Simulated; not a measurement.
# TiO2: F on a O site, part 4 of 4

What does F on a O site do to the electrons of TiO2 (C2/m host)? The defect is relaxed in a supercell and its densities are compared with the perfect crystal's.

DFT PBE, scalar-relativistic, plane waves, PAW. Earlier steps stand in the parts before.

## 6. Charge state +1 at the neutral geometry

A uniform background compensates the charge; no finite-size correction is applied.

input.yaml

```yaml
crystal:
  lattice:
    - [0.0, -7.533873, 0.0]
    - [-4.225251, -1.883468, -6.328967]
    - [8.081903, -1.883468, -6.328967]
  atoms:
    - { symbol: Ti, position: [0.1797383882, 0.831294558, 0.4477523237] }
    - { symbol: Ti, position: [0.6803700279, 0.8334039139, 0.4468925108] }
    - { symbol: Ti, position: [0.4282407651, 0.3406447581, 0.94625586] }
    - { symbol: Ti, position: [0.9279739608, 0.3408988371, 0.9465379935] }
    - { symbol: Ti, position: [0.1808690473, 0.5357035568, 0.7399135105], spin: 0.2 }
    - { symbol: Ti, position: [0.4266759558, 0.0439615496, 0.2452631438] }
    - { symbol: Ti, position: [0.6765959603, 0.5457893566, 0.7451575969] }
    - { symbol: Ti, position: [0.9275254963, 0.0434974716, 0.2457537301] }
    - { symbol: Ti, position: [0.0698927251, 0.653011017, 0.0668548877], spin: 0.2 }
    - { symbol: Ti, position: [0.5705320242, 0.6660171823, 0.0515396849] }
    - { symbol: Ti, position: [0.327075095, 0.1579441664, 0.5509799351] }
    - { symbol: Ti, position: [0.8161098769, 0.1651255018, 0.5540292606] }
    - { symbol: Ti, position: [0.0707128379, 0.9748949577, 0.7425983473], spin: 0.2 }
    - { symbol: Ti, position: [0.3282895157, 0.452090522, 0.2555302026] }
    - { symbol: Ti, position: [0.5716031857, 0.9590491199, 0.7554576128] }
    - { symbol: Ti, position: [0.8184314276, 0.4524043245, 0.2563398843] }
    - { symbol: F, position: [0.0871210737, 0.7689693923, 0.878716183], spin: 0.2 }
    - { symbol: O, position: [0.3437392344, 0.2558580315, 0.3737727288] }
    - { symbol: O, position: [0.5911989938, 0.7611277717, 0.8752018023] }
    - { symbol: O, position: [0.8417618934, 0.2556207063, 0.3742601408] }
    - { symbol: O, position: [0.1762680809, 0.007618949, 0.2872747682] }
    - { symbol: O, position: [0.6760282502, 0.0089554769, 0.2857838258] }
    - { symbol: O, position: [0.4223454419, 0.5180261162, 0.7872778591] }
    - { symbol: O, position: [0.9250654615, 0.5163197022, 0.7863315679] }
    - { symbol: O, position: [0.0015081681, 0.86068576, 0.1336309624] }
    - { symbol: O, position: [0.5010821618, 0.8631195853, 0.1328130344] }
    - { symbol: O, position: [0.2547794836, 0.3611342316, 0.630000888] }
    - { symbol: O, position: [0.7476812667, 0.3636823619, 0.6337764982] }
    - { symbol: O, position: [0.1558160769, 0.7438525289, 0.629957045] }
    - { symbol: O, position: [0.4046363661, 0.2427619017, 0.1263543041] }
    - { symbol: O, position: [0.6584589803, 0.7420819541, 0.6254453246] }
    - { symbol: O, position: [0.9106867235, 0.2412325178, 0.1258278212] }
    - { symbol: O, position: [0.0840353999, 0.0951469391, 0.5660926408] }
    - { symbol: O, position: [0.3362943249, 0.5917185351, 0.0648094473] }
    - { symbol: O, position: [0.587077264, 0.091275874, 0.5627834287] }
    - { symbol: O, position: [0.835774992, 0.5906263628, 0.0644540733] }
    - { symbol: O, position: [0.2517890284, 0.6318921188, 0.3701720232] }
    - { symbol: O, position: [0.7468591102, 0.633552262, 0.3681363403] }
    - { symbol: O, position: [0.4947809947, 0.1423219681, 0.8652579121] }
    - { symbol: O, position: [1.0011548597, 0.142385296, 0.8633374798] }
    - { symbol: O, position: [0.1606722875, 0.4198458645, 0.9361028119] }
    - { symbol: O, position: [0.4122358266, 0.9098009629, 0.4385616105] }
    - { symbol: O, position: [0.6631629365, 0.4106323114, 0.9366756162] }
    - { symbol: O, position: [0.914651233, 0.9059622615, 0.4368232062] }
    - { symbol: O, position: [0.0730045852, 0.4903554001, 0.2178536168] }
    - { symbol: O, position: [0.5747654062, 0.4859926043, 0.21490692] }
    - { symbol: O, position: [0.3268652332, 0.9841325308, 0.7123574703] }
    - { symbol: O, position: [0.8237872139, 0.9865361921, 0.713988032] }
magnetization:
  spin_polarized: true
total_charge: 1
basis:
  ecutwfc: 420
  fft_grid_basis: typed
kpoints:
  mp_grid: { grid: [2, 2, 1] }
hamiltonian:
  xc: pbe
  pseudopotentials: { kind: paw }
scf:
  occupations: { method: gaussian, width: 0.05 }
output:
  forces: true
  stress: false
  eigenvalues: true
  bader: true
  write_density: true
  volumetric_format: npy
  populations: true
```

Launch:

```console
$ dft run input.yaml --threads 4 --pin off --max-ram 10240MiB --backend cpu --events-out ev --progress --plain --runs-dir out
```

The program printed:

```text
Warning: RAYON_NUM_THREADS=4 ignored (pool sized by the plan → 4); use --threads N
Engine: dft, aarch64-unknown-linux-gnu
Pseudopotentials: kind: paw
Pseudopotential: Ti, paw, valence charge 12, recommended cutoff 420 eV (normal), Ti.paw
Pseudopotential: F, paw, valence charge 7, recommended cutoff 420 eV (normal), F.paw
Pseudopotential: O, paw, valence charge 6, recommended cutoff 420 eV (normal), O.paw
Functional definition: PBE
  parameter kappa = 0.804
  parameter beta = 0.06672455060314922
  exchange = pbe_x(kappa = kappa, mu = beta*pi^2/3)
  correlation = pbe_c(beta = beta)
Crystal: 48 atoms, lattice volume = 586.825 Å³
Basis set: ecut = 420 eV, 11453 PW (Γ), exchange–correlation on 108×108×144 points (8 copies of the dense FFT grid, shifted against one another)
Bands: 241, of which v1, the nominal top of the filled ones, is band 192 counted from 1 (191 counted from 0)
Symmetry: 1 space group operations
Space group: P1 (ITA 1), of the structure as read, at distance tolerance 8.4e-5 Å
Magnetic group: BNS 1.1 (UNI 1), of the structure as read, at distance tolerance 8.4e-5 Å
k-points: 4
Non-local potential: Ti, projectors of the file, l = 0: 3, l = 1: 2, l = 2: 3, l = 3: 1
Non-local potential: F, projectors of the file, l = 0: 2, l = 1: 2, l = 2: 1
Non-local potential: O, projectors of the file, l = 0: 2, l = 1: 2, l = 2: 1
PAW form: soft (Blöchl's): semilocal exchange-correlation on the pseudo side does not see the compensation charge
PAW one-centre angular grid: Ti, 590 points (default); XC on 64 Gauss nodes
PAW one-centre angular grid: F, 110 points (default); XC on 64 Gauss nodes
PAW one-centre angular grid: O, 110 points (default); XC on 64 Gauss nodes
Initial density: superposition of atomic densities (chi_scale 0.1, normalization cell, long waves kept (reshape's long-wave potential 0.38 eV rms))
Starting moments: Σ|m| = 0.8 μB on 4 of 48 sites
Initial wavefunctions: pseudopotential atomic-orbital guess
Functional: x = pbe(κ = 0.804, μ = 0.2195149727645171), c = pbe(β = 0.06672455060314922)
SCF iter   1: F=—  HF=-58472.697760 eV  |F-HF|=—  |Δ(HF+E_count)|=         —  Δρ=5.58e-2 (↑5.58e-2 ↓5.35e-2)  dr2=9.63e1  dr2_m=8.48e-2  M=0.000 μB ∫|m|=0.178 μB  β_m=0.30  ethr=3.10e-3  ⟨swp⟩=6.0  Hψ=7272  notcnv=0  defer=3
Mixer restart at iter 1: flushing history
preconditioner: auto → Resta (q_TF=auto, 2.542 Å⁻¹)  ε∞=7.3  [insulator: Δε(μ)=1.179 eV  Ē_g=9.746 eV  σ=0.050 eV  W_gap=1.00  n_scr=158 (ndim 8)  ℏωp=24.5 eV  f_vac=0.047  D(μ)=0.00/eV (n_scr^D=0)  ε∞_Penn≈7.3]
spin=Collinear: Resta preconditioning applied to the charge; magnetization (m = ρ↑ − ρ↓) channel mixes plain (no charge-response kernel on spin).
SCF iter   2: F=—  HF=-58470.745124 eV  |F-HF|=—  |Δ(HF+E_count)|=    1.95e0  Δρ=2.20e-2 (↑2.18e-2 ↓2.20e-2)  dr2=1.80e1  dr2_m=5.21e-2  M=0.000 μB ∫|m|=0.095 μB  β_m=0.35  ethr=3.10e-3  ⟨swp⟩=3.4  Hψ=4025  notcnv=0  defer=318
[... 12 lines left out ...]
SCF iter  15: F=—  HF=-58469.847068 eV  |F-HF|=—  |Δ(HF+E_count)|=   9.97e-7  Δρ=4.83e-6 (↑4.83e-6 ↓4.82e-6)  dr2=5.83e-7  dr2_m=9.55e-12  M=0.000 μB ∫|m|=0.000 μB  β_m=0.69  ethr=3.69e-10  ⟨swp⟩=2.0  Hψ=3312  notcnv=0  defer=320
SCF iter  16: F=—  HF=-58469.847069 eV  |F-HF|=—  |Δ(HF+E_count)|=   1.53e-7  Δρ=2.75e-6 (↑2.75e-6 ↓2.74e-6)  dr2=1.92e-7  dr2_m=6.19e-12  M=0.000 μB ∫|m|=0.000 μB  β_m=0.65  ethr=1.52e-10  ⟨swp⟩=2.0  Hψ=3312  notcnv=0  defer=320
SCF iter  17: F=-58469.847069 eV  HF=-58469.847069 eV  |F-HF|=2.54e-9  |Δ(HF+E_count)|=   3.51e-8  Δρ=1.11e-6 (↑1.11e-6 ↓1.10e-6)  dr2=3.58e-8  dr2_m=1.55e-12  M=0.000 μB ∫|m|=0.000 μB  ethr=2.60e-11  ⟨swp⟩=11.2  Hψ=8598  notcnv=0
SCF 1 converged in 17 iterations: F = -58469.847069 eV  dr2 = 3.58e-8
WARN: the starting moments were not kept: the SCF closed with an absolute magnetisation of 2.6e-6 μB, where they sum to 0.8 μB in size (4 sites). That is at most 0.1 of that sum. Measured as dr2_m measures the in/out step, that magnetisation stands 3.2e-13 eV from none, at or under the dr2_threshold of 1.0e-7 eV: it is no larger than a step whose dr2_m would equal this threshold. The system may hold no moment; this SCF shows only that its start led to no more than that. To try another start: raise the starting moments (crystal.atoms[].spin, magnetization.per_species, magnetization.initial_magnetization, or on a non-collinear deck that types none of these the spinor_matrix: blocks that start its atoms; where the total moment is fixed, keep their sum and leave initial_magnetization as it is; typed ones take the place of any that the run laid by itself, positive ones on a crystal's lanthanoids without a Hubbard term where scf.initial_density.shell_occupations: [] is typed) or, if the notice of its spin-set hold's release reads "site moments contracting" or "site moments show no strong build", lengthen the hold (scf.mixing.spin_hold: { on: { confirm: 4 } }). Each may lead to a state that holds a moment. A second SCF, from the converged charge density, with the starting moments and any scf.initial_density.shell_occupations laid on it anew, would have followed, and was not run: the deck does not ask for one (magnetization.retry_lost_moments is false, the default). To let it run, set magnetization.retry_lost_moments: true and run the deck again, where that key's refused combinations let it; where memory then withholds it, that run's warning says so.
SCF converged after 17 iterations
Magnetization: 0.0000 μB (192.0000 up, 192.0000 down)
Absolute magnetization: 0.0000 μB (∫|ρ↑−ρ↓|, with the PAW one-centre terms)
Spin contamination: 0.0000 ħ² per cell (⟨S²⟩ above its minimum at these occupations)
Per-site moments (μB) at R_I (Å): [(3.090494618888032e-8, 0.7286155459476483), (2.881524658070223e-9, 0.7324664285221452), (2.2614611379608012e-8, 0.7332050785609042), (6.7920734678236e-8, 0.7387142901096293), (-1.0763739452881403e-8, 0.7453442859496341), (4.04481783292887e-9, 0.7680278787414802), (2.444583591417523e-8, 0.7677128217973326), (4.238596294969094e-8, 0.771702886247622), (5.724109563754217e-9, 0.729932328363709), (2.0848975035632098e-8, 0.7303711460647249), (5.766574278837187e-8, 0.742350112609212), (2.3633517939769304e-8, 0.7309906645824619), (2.0337540973256778e-10, 0.7606041381032076), (1.9364889822936547e-8, 0.7639519400165736), (2.904739883446804e-8, 0.7666243774838946), (1.8716681055481415e-8, 0.7644322578271608), (-1.4058256495285313e-7, 0.832888610497184), (-1.7847578830239093e-8, 0.7639519400165736), (-2.1839920107134696e-8, 0.7716425439491743), (-1.7327806358309554e-8, 0.7644322578271608), (-1.7556254534722956e-8, 0.8002170591666177), (-1.5375374822338126e-8, 0.8012077313806534), (-3.416582459110164e-8, 0.7999571034610983), (-3.5492686609768005e-8, 0.799715101046082), (-1.0137600910202336e-7, 0.729932328363709), (-1.7106225922479962e-8, 0.7303711460647249), (-5.376404275493711e-8, 0.742350112609212), (-1.631822523077979e-8, 0.7309906645824619), (-6.267409510160115e-8, 0.773098015783633), (-1.4954080141069312e-8, 0.7716588239565968), (-1.447923423260285e-8, 0.7677128217973326), (-2.6740826022350753e-8, 0.771702886247622), (-5.1419797186972516e-8, 0.8114255470229937), (-3.660001828380786e-8, 0.8023137561741989), (-3.097586551965666e-8, 0.7940598002592056), (-3.29518313208622e-8, 0.8024286522513805), (-2.072588536562752e-8, 0.7286155459476483), (-8.555914041993036e-9, 0.7324664285221452), (-1.8312037832858503e-8, 0.7332050785609042), (-8.99474320759275e-8, 0.7387142901096293), (-2.9890666965735356e-8, 0.8151638493564316), (-2.07301870932744e-8, 0.8146021069114089), (-2.4544409202678893e-8, 0.8069331081828267), (-2.121877166318691e-8, 0.8093037583275826), (-4.122643267536678e-8, 0.7874808815150712), (-1.7916710242532728e-8, 0.7854272464478522), (-4.7368618628648606e-8, 0.790353715835067), (-4.432959573838521e-8, 0.7903267395622956)]
Free energy (F): -58469.847069 eV
Harris-Foulkes:  -58469.847069 eV  (|F-HF|=2.54e-9)
Internal energy: -58469.847069 eV  (E = F + TS)
E sigma→0 (E₀):  -58469.847069 eV
Fermi energy:    7.420371 eV
--- Per-component energies (eV) ---
  E_band       = -4035.787177
  E_kinetic    = 9968.798358
  E_local      = -32213.695854  (includes V_loc(G=0)·N_el)
  E_nonlocal   = 1599.524500
  E_hartree    = 12710.858381
  E_xc         = -3929.795263
  E_vxc        = -4975.526779  (∫ρ·V_xc dr)
  E_paw        = -21817.299569  (= ΣΔE_a)
  E_vpaw       = -3836.680155  (= ΣTr[D̂ρ^β])
  E_aug_tail   = 0.080007  (compensation charges beyond the density's cutoff)
  E_ewald      = -24788.317629
  E_smearing   = -0.000000  (= −TS)
  E_closure    = -0.000000  (closes the sum)
  E_deformation_potential = 16.062947  (in the stress; not in F)
  Σ components = -58469.847069   (vs F -58469.847069, Δ=0.00e0)
--- Forces (eV/Å), atoms counted from 1 ---
  atom   1  Ti    -0.17815802     0.01426108     0.26281832
  atom   2  Ti    -0.17454777    -0.01260450     0.24579159
  atom   3  Ti     0.24293042    -0.00670887    -0.09787853
  atom   4  Ti     0.23215915     0.01036393    -0.14458211
  atom   5  Ti    -0.19773774    -0.00020290    -0.12238444
  atom   6  Ti     0.01357445     0.00277815     0.11421910
  atom   7  Ti    -0.24015033     0.00157117    -0.18743791
  atom   8  Ti     0.03595483     0.00556363     0.13095036
  atom   9  Ti     0.06662237     0.00504741    -0.22880981
  atom  10  Ti     0.14441365    -0.00363514    -0.25915264
  atom  11  Ti    -0.40888724    -0.09552321     0.06891362
  atom  12  Ti    -0.41387750     0.08147308    -0.00762073
  atom  13  Ti     0.38425361     0.01035408     0.13039105
  atom  14  Ti    -0.05379819    -0.01892734    -0.06291073
  atom  15  Ti     0.42243100    -0.01506546     0.15797885
  atom  16  Ti    -0.04581792     0.01506458    -0.09681856
  atom  17  F     -0.14325404    -0.00407296     0.04836349
  atom  18  O      0.25034372     0.00182216    -0.05909070
  atom  19  O     -0.25999880    -0.00157472     0.06571647
  atom  20  O      0.22777316    -0.00152932    -0.05143296
  atom  21  O      0.07275938     0.00796354     0.02457459
  atom  22  O      0.07086901    -0.00832393     0.02084017
  atom  23  O      0.06862749     0.01036063     0.16221555
  atom  24  O      0.08047324    -0.01199360     0.17150581
  atom  25  O      0.02220282    -0.00274029     0.05115146
  atom  26  O      0.00414981    -0.00208976     0.08898227
  atom  27  O      0.03633676     0.01148080     0.06580614
  atom  28  O      0.04800052    -0.01274855     0.12343018
  atom  29  O      0.20371207    -0.00583276    -0.12943174
  atom  30  O     -0.15236873    -0.00225688     0.00307911
  atom  31  O      0.22742840     0.00480555    -0.12427516
  atom  32  O     -0.17155040     0.00111786     0.01160886
  atom  33  O      0.13575275    -0.03140313    -0.06245645
  atom  34  O     -0.01082107    -0.00400742     0.10448298
  atom  35  O      0.04965725     0.04429176    -0.02376389
  atom  36  O     -0.01645867     0.01012957     0.11032983
  atom  37  O      0.00293393    -0.00180766    -0.01929637
  atom  38  O     -0.00039727     0.00135348     0.01744480
  atom  39  O     -0.03099199     0.00235171     0.17008950
  atom  40  O     -0.04677346    -0.00793382     0.22107108
  atom  41  O     -0.05335751     0.01376085     0.02240684
  atom  42  O      0.02559050     0.00171587    -0.15639849
  atom  43  O     -0.04828761    -0.01001398     0.00869748
  atom  44  O      0.02436920    -0.00506542    -0.12998583
  atom  45  O     -0.07279474    -0.00780655    -0.06353364
  atom  46  O     -0.05837016     0.01087583    -0.05956491
  atom  47  O     -0.16528772     0.13673243    -0.25681403
  atom  48  O     -0.14961818    -0.13136972    -0.25923910
  max |Σ_I F_I| component: 1.92e-5 eV/Å
--- Band table (eV; the first three rows and the last of 8) ---
[... 4 lines left out ...]
--- Löwdin populations: 48 sites ---
  site symbol       q [e]    m [muB]
     0     Ti     10.6393     0.0000
     1     Ti     10.6384     0.0000
     2     Ti     10.6350     0.0000
     3     Ti     10.6296     0.0000
     4     Ti     10.6202     0.0000
     5     Ti     10.6207     0.0000
     6     Ti     10.6205     0.0000
     7     Ti     10.6189     0.0000
     8     Ti     10.6283     0.0000
     9     Ti     10.6393     0.0000
    10     Ti     10.6347     0.0000
    11     Ti     10.6401     0.0000
    12     Ti     10.5962     0.0000
    13     Ti     10.6237     0.0000
    14     Ti     10.6215     0.0000
    15     Ti     10.6248     0.0000
    16      F      7.4678    -0.0000
    17      O      6.6169    -0.0000
    18      O      6.6239    -0.0000
    19      O      6.6227    -0.0000
    20      O      6.6465    -0.0000
    21      O      6.6497    -0.0000
    22      O      6.6503    -0.0000
    23      O      6.6524    -0.0000
    24      O      6.5271    -0.0000
    25      O      6.5218    -0.0000
    26      O      6.5157    -0.0000
    27      O      6.5263    -0.0000
    28      O      6.6471    -0.0000
    29      O      6.6375    -0.0000
    30      O      6.6260    -0.0000
    31      O      6.6383    -0.0000
    32      O      6.6614    -0.0000
    33      O      6.6968    -0.0000
    34      O      6.6727    -0.0000
    35      O      6.6973    -0.0000
    36      O      6.5249    -0.0000
    37      O      6.5261    -0.0000
    38      O      6.5296    -0.0000
    39      O      6.5278    -0.0000
    40      O      6.7027    -0.0000
    41      O      6.7048    -0.0000
    42      O      6.6918    -0.0000
    43      O      6.6994    -0.0000
    44      O      6.6204    -0.0000
    45      O      6.6290    -0.0000
    46      O      6.6321    -0.0000
    47      O      6.6338    -0.0000
  spilling = 0.003251 (of n_electrons = 384.000000)
--- Bader charges: 48 sites ---
  site symbol  charge [e]  shift [e]    m [muB]
     0     Ti      2.2529     0.0056     0.0000
     1     Ti      2.2596     0.0055     0.0000
     2     Ti      2.2622     0.0053     0.0000
     3     Ti      2.2669     0.0052     0.0000
     4     Ti      2.2630     0.0054     0.0000
     5     Ti      2.2766     0.0044     0.0000
     6     Ti      2.2772     0.0044     0.0000
     7     Ti      2.2787     0.0042     0.0000
     8     Ti      2.2631     0.0059     0.0000
     9     Ti      2.2598     0.0057     0.0000
    10     Ti      2.2694     0.0052     0.0000
    11     Ti      2.2560     0.0057     0.0000
    12     Ti      2.2922     0.0045     0.0000
    13     Ti      2.2774     0.0046     0.0000
    14     Ti      2.2758     0.0046     0.0000
    15     Ti      2.2750     0.0047     0.0000
    16      F     -0.7450     0.0002     0.0000
    17      O     -1.1197     0.0026     0.0000
    18      O     -1.1232     0.0025     0.0000
    19      O     -1.1247     0.0026     0.0000
    20      O     -1.1286     0.0018     0.0000
    21      O     -1.1314     0.0017     0.0000
    22      O     -1.1322     0.0018     0.0000
    23      O     -1.1338     0.0018     0.0000
    24      O     -1.0103     0.0046     0.0000
    25      O     -1.0106     0.0047     0.0000
    26      O     -1.0121     0.0051     0.0000
    27      O     -1.0148     0.0047     0.0000
    28      O     -1.1353     0.0022     0.0000
    29      O     -1.1322     0.0022     0.0000
    30      O     -1.1215     0.0025     0.0000
    31      O     -1.1316     0.0022     0.0000
    32      O     -1.1802     0.0017     0.0000
    33      O     -1.1976     0.0013     0.0000
    34      O     -1.1849     0.0017     0.0000
    35      O     -1.1981     0.0013     0.0000
    36      O     -1.0126     0.0047     0.0000
    37      O     -1.0138     0.0047     0.0000
    38      O     -1.0174     0.0046     0.0000
    39      O     -1.0137     0.0047     0.0000
    40      O     -1.2017     0.0011     0.0000
    41      O     -1.2038     0.0011     0.0000
    42      O     -1.1953     0.0013     0.0000
    43      O     -1.1966     0.0013     0.0000
    44      O     -1.1193     0.0022     0.0000
    45      O     -1.1218     0.0021     0.0000
    46      O     -1.1203     0.0020     0.0000
    47      O     -1.1219     0.0020     0.0000
  estimated error of the sums over rays = 5.9e-4 e
```

Run time: 2.9 min. Hardware: 4 threads of Arm Neoverse V2, shared host; peak memory 3 GiB.

Change of density from the neutral defect, for each electron.

Change of density from the neutral defect, for each electron in a lattice plane of the grid's cell (edges 7.84 and 10.44 Å, at 0.070 of the third edge), which holds Ti and F and O.

Ten even steps from ' ' (-27.12 × 10⁻³ e/Å³) to '@' (8.97 × 10⁻³ e/Å³):
```
##******########****######****######
##********++++############**##**####
####************############++**####
%%##################++++######%%%%@@
  **############**##**::**########..
@@@@############****##**############
%%%%######################****######
##****##################******######
**##****##################******####
********####################**++**##
####################################
############################******##
##############################**####
##################**################
####**##########**##**############**
**##############******############**
##############################****##
########################==####******
######################**==%%########
############******##################
```
Columns run along the first of these edges and rows up along the second, over one cell in 18 and 20 even steps from the bottom left corner. Atoms in the plane (fractional): Ti at (0.65, 0.07), Ti at (0.97, 0.74), F at (0.77, 0.88), O at (0.10, 0.57), O at (0.49, 0.22).

**Where does the charge come from or go?**

- The hole is spread through the supercell, as for a shallow or band-like state: about 30 % lies on the atoms within 3.2 Å of the site, which are 30 % of all atoms.
- Neither charge state has a moment in this calculation.

## 7. Results

What follows sums up all 4 parts.

| quantity | value |
| --- | --- |
| gap of the perfect supercell on its mesh | 2.76 eV |
| neutral defect | moment 0.00 μB, largest force 0.03 eV/Å |
| charge +1 | moment 0.00 μB, largest force 0.45 eV/Å |

**Reading.** The state is spread through the supercell, as for a shallow or band-like state: about 25 % lies on the atoms within 3.2 Å of the site, which are 30 % of all atoms. Its character is Ti 3d (95 %). The hole is spread through the supercell, as for a shallow or band-like state: about 30 % lies on the atoms within 3.2 Å of the site, which are 30 % of all atoms. Neither charge state has a moment in this calculation. In a cell this small the defect feels its images, so levels broaden into bands. A semilocal functional narrows the host's gap and tends to spread defect states.
